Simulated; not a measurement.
Runs of the program on MoPd. The structure is trigonal, space group R-3m (No. 166). Conventional cell: a = 2.775 Å, b = 2.775 Å, c = 13.934 Å, α = 90.00°, β = 90.00°, γ = 120.00°. Pd (site symmetry -3m) has 6 Pd at 2.78 Å and 6 Mo at 2.82 Å as nearest neighbours. Mo (site symmetry -3m) has 6 Mo at 2.78 Å and 6 Pd at 2.82 Å as nearest neighbours. The cell comes from a database or a generator and needn't be the stable form of this composition.

```csv
level,cell,smearing,gap on the mesh (eV),pressure (GPa)
RPBE,as given,gaussian 0.05 eV,none,(a)
PBEsol,as given,gaussian 0.02 eV,none,-10.0
LDA,as given,gaussian 0.02 eV,none,-14.9
PBEsol,"another cell of the same crystal, with 2 atoms",gaussian 0.02 eV,none,-10.0
```

Alike in all rows: task single point; potentials or basis built-in PAW; no spin polarisation; k mesh 11 × 11 × 11; cutoff (eV) 420.

Task: Estimate the missing entries.

Result: (a) 2.5.

Caveats: the PAW data sets come from PBE, with cores solved anew for the run's functional, which leaves a small shift of forces and pressure.

A k mesh can miss the band edges, and the runs leave out spin-orbit coupling on Mo, Pd.

A gap of «none» marks a metal or a gap under the smearing width.

Wall time of the runs with 2 atoms in the input: RPBE single point, 2.2 s; LDA single point, 2.3 s; PBEsol single point (2 runs), 2.3 to 3.3 s each. They ran on 2 threads of Arm Neoverse V1. This isn't a like-for-like benchmark. The hosts were shared, and the program was a development build.
